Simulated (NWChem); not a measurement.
**SnS (SMILES [S][Sn]): HF/def2-TZVPP (core potential)**

Wanted: a geometry optimisation of SnS. 

Program for the calculation: NWChem 7.3.0.

**What was measured.**

Huber and Herzberg, Constants of Diatomic Molecules quotes, for the gas: bond length 2.20903 Å.

The runs below are set against these values where they give the same quantity.

## (1) The structure to begin with

SnS has 2 atoms, charge 0, and is taken as a singlet. As SMILES, `[S][Sn]`. Geometry: the measured bond length. The run starts from this shape.

Bond lengths: S1–Sn2 2.209 Å.

## (2) A geometry optimisation at HF/def2-TZVPP (core potential)

Input file ssn.nw:

```
start ssn
title "SSn hf"
memory 2200 mb

geometry
S        0.000000       0.000000       0.000000
Sn       0.000000       0.000000       2.209026
end

basis spherical bse
* library def2-TZVPP
end

ecp bse
Sn library def2-TZVPP
end

scf
thresh 1e-08
maxiter 80
noprint "final vectors analysis"
end

driver
tight
maxiter 40
end

task scf optimize
```

Started as:

```sh
$ nwchem ssn.nw > ssn.out
```

Log:

```text
[...]
 Group name             C4v
[...]
  functions       =    92
[...]
  wavefunction    = RHF
[...]
         Total SCF energy =   -610.937506253795
[...]
@    0    -610.93750625  0.0D+00  0.01123  0.01123  0.00000  0.00000     17.0
[...]
         Total SCF energy =   -610.937678949077
[...]
@    1    -610.93774733 -2.4D-04  0.00037  0.00037  0.01261  0.02184     40.9
[...]
         Total SCF energy =   -610.937747576234
[...]
         Total SCF energy =   -610.937747576234
[...]
@    2    -610.93774758 -2.5D-07  0.00002  0.00002  0.00041  0.00070     53.4
[...]
         Total SCF energy =   -610.937747572739
      One-electron energy =  -1096.315662231430
      Two-electron energy =    400.191763585113
 Nuclear repulsion energy =     85.186151073578
        Time for solution =      5.0s
[...]
         Total SCF energy =   -610.937747572739
[...]
                         RHF ENERGY GRADIENTS
    atom               coordinates                        gradient
                 x          y          z           x          y          z
   1 S       0.000000   0.000000  -3.141302    0.000000   0.000000  -0.000000
   2 Sn      0.000000   0.000000   0.990825    0.000000   0.000000   0.000000
[...]
@    3    -610.93774757  3.5D-09  0.00000  0.00000  0.00002  0.00003     62.6
[...]
      Optimization converged
[...]
@    3    -610.93774757  3.5D-09  0.00000  0.00000  0.00002  0.00003     62.6
[...]
```

Wall time 63 s (1 thread of AMD EPYC 9R45 (Zen 5), shared host); peak memory 0.11 GiB.

Step by step:

```
step  energy from the first frame kept (eV)
   0                                 0.0000
   1                                -0.0066
   2                                -0.0066
   3                                -0.0066
```

After the run. Bond lengths: S1–Sn2 2.187 Å.

## (3) What came out

At HF/def2-TZVPP (core potential):

```
               quantity          value
total energy at the end  -610.93775 Eh
          dipole moment         4.03 D
            bond length        2.187 Å
```

What this shows: At the final geometry: Bond lengths: S1–Sn2 2.187 Å. The optimisation took 4 steps and changed the energy by -0.007 eV. The measured bond length is 2.209 Å (Huber and Herzberg, Constants of Diatomic Molecules); the computed value is 0.022 Å (1.0 %) too low.
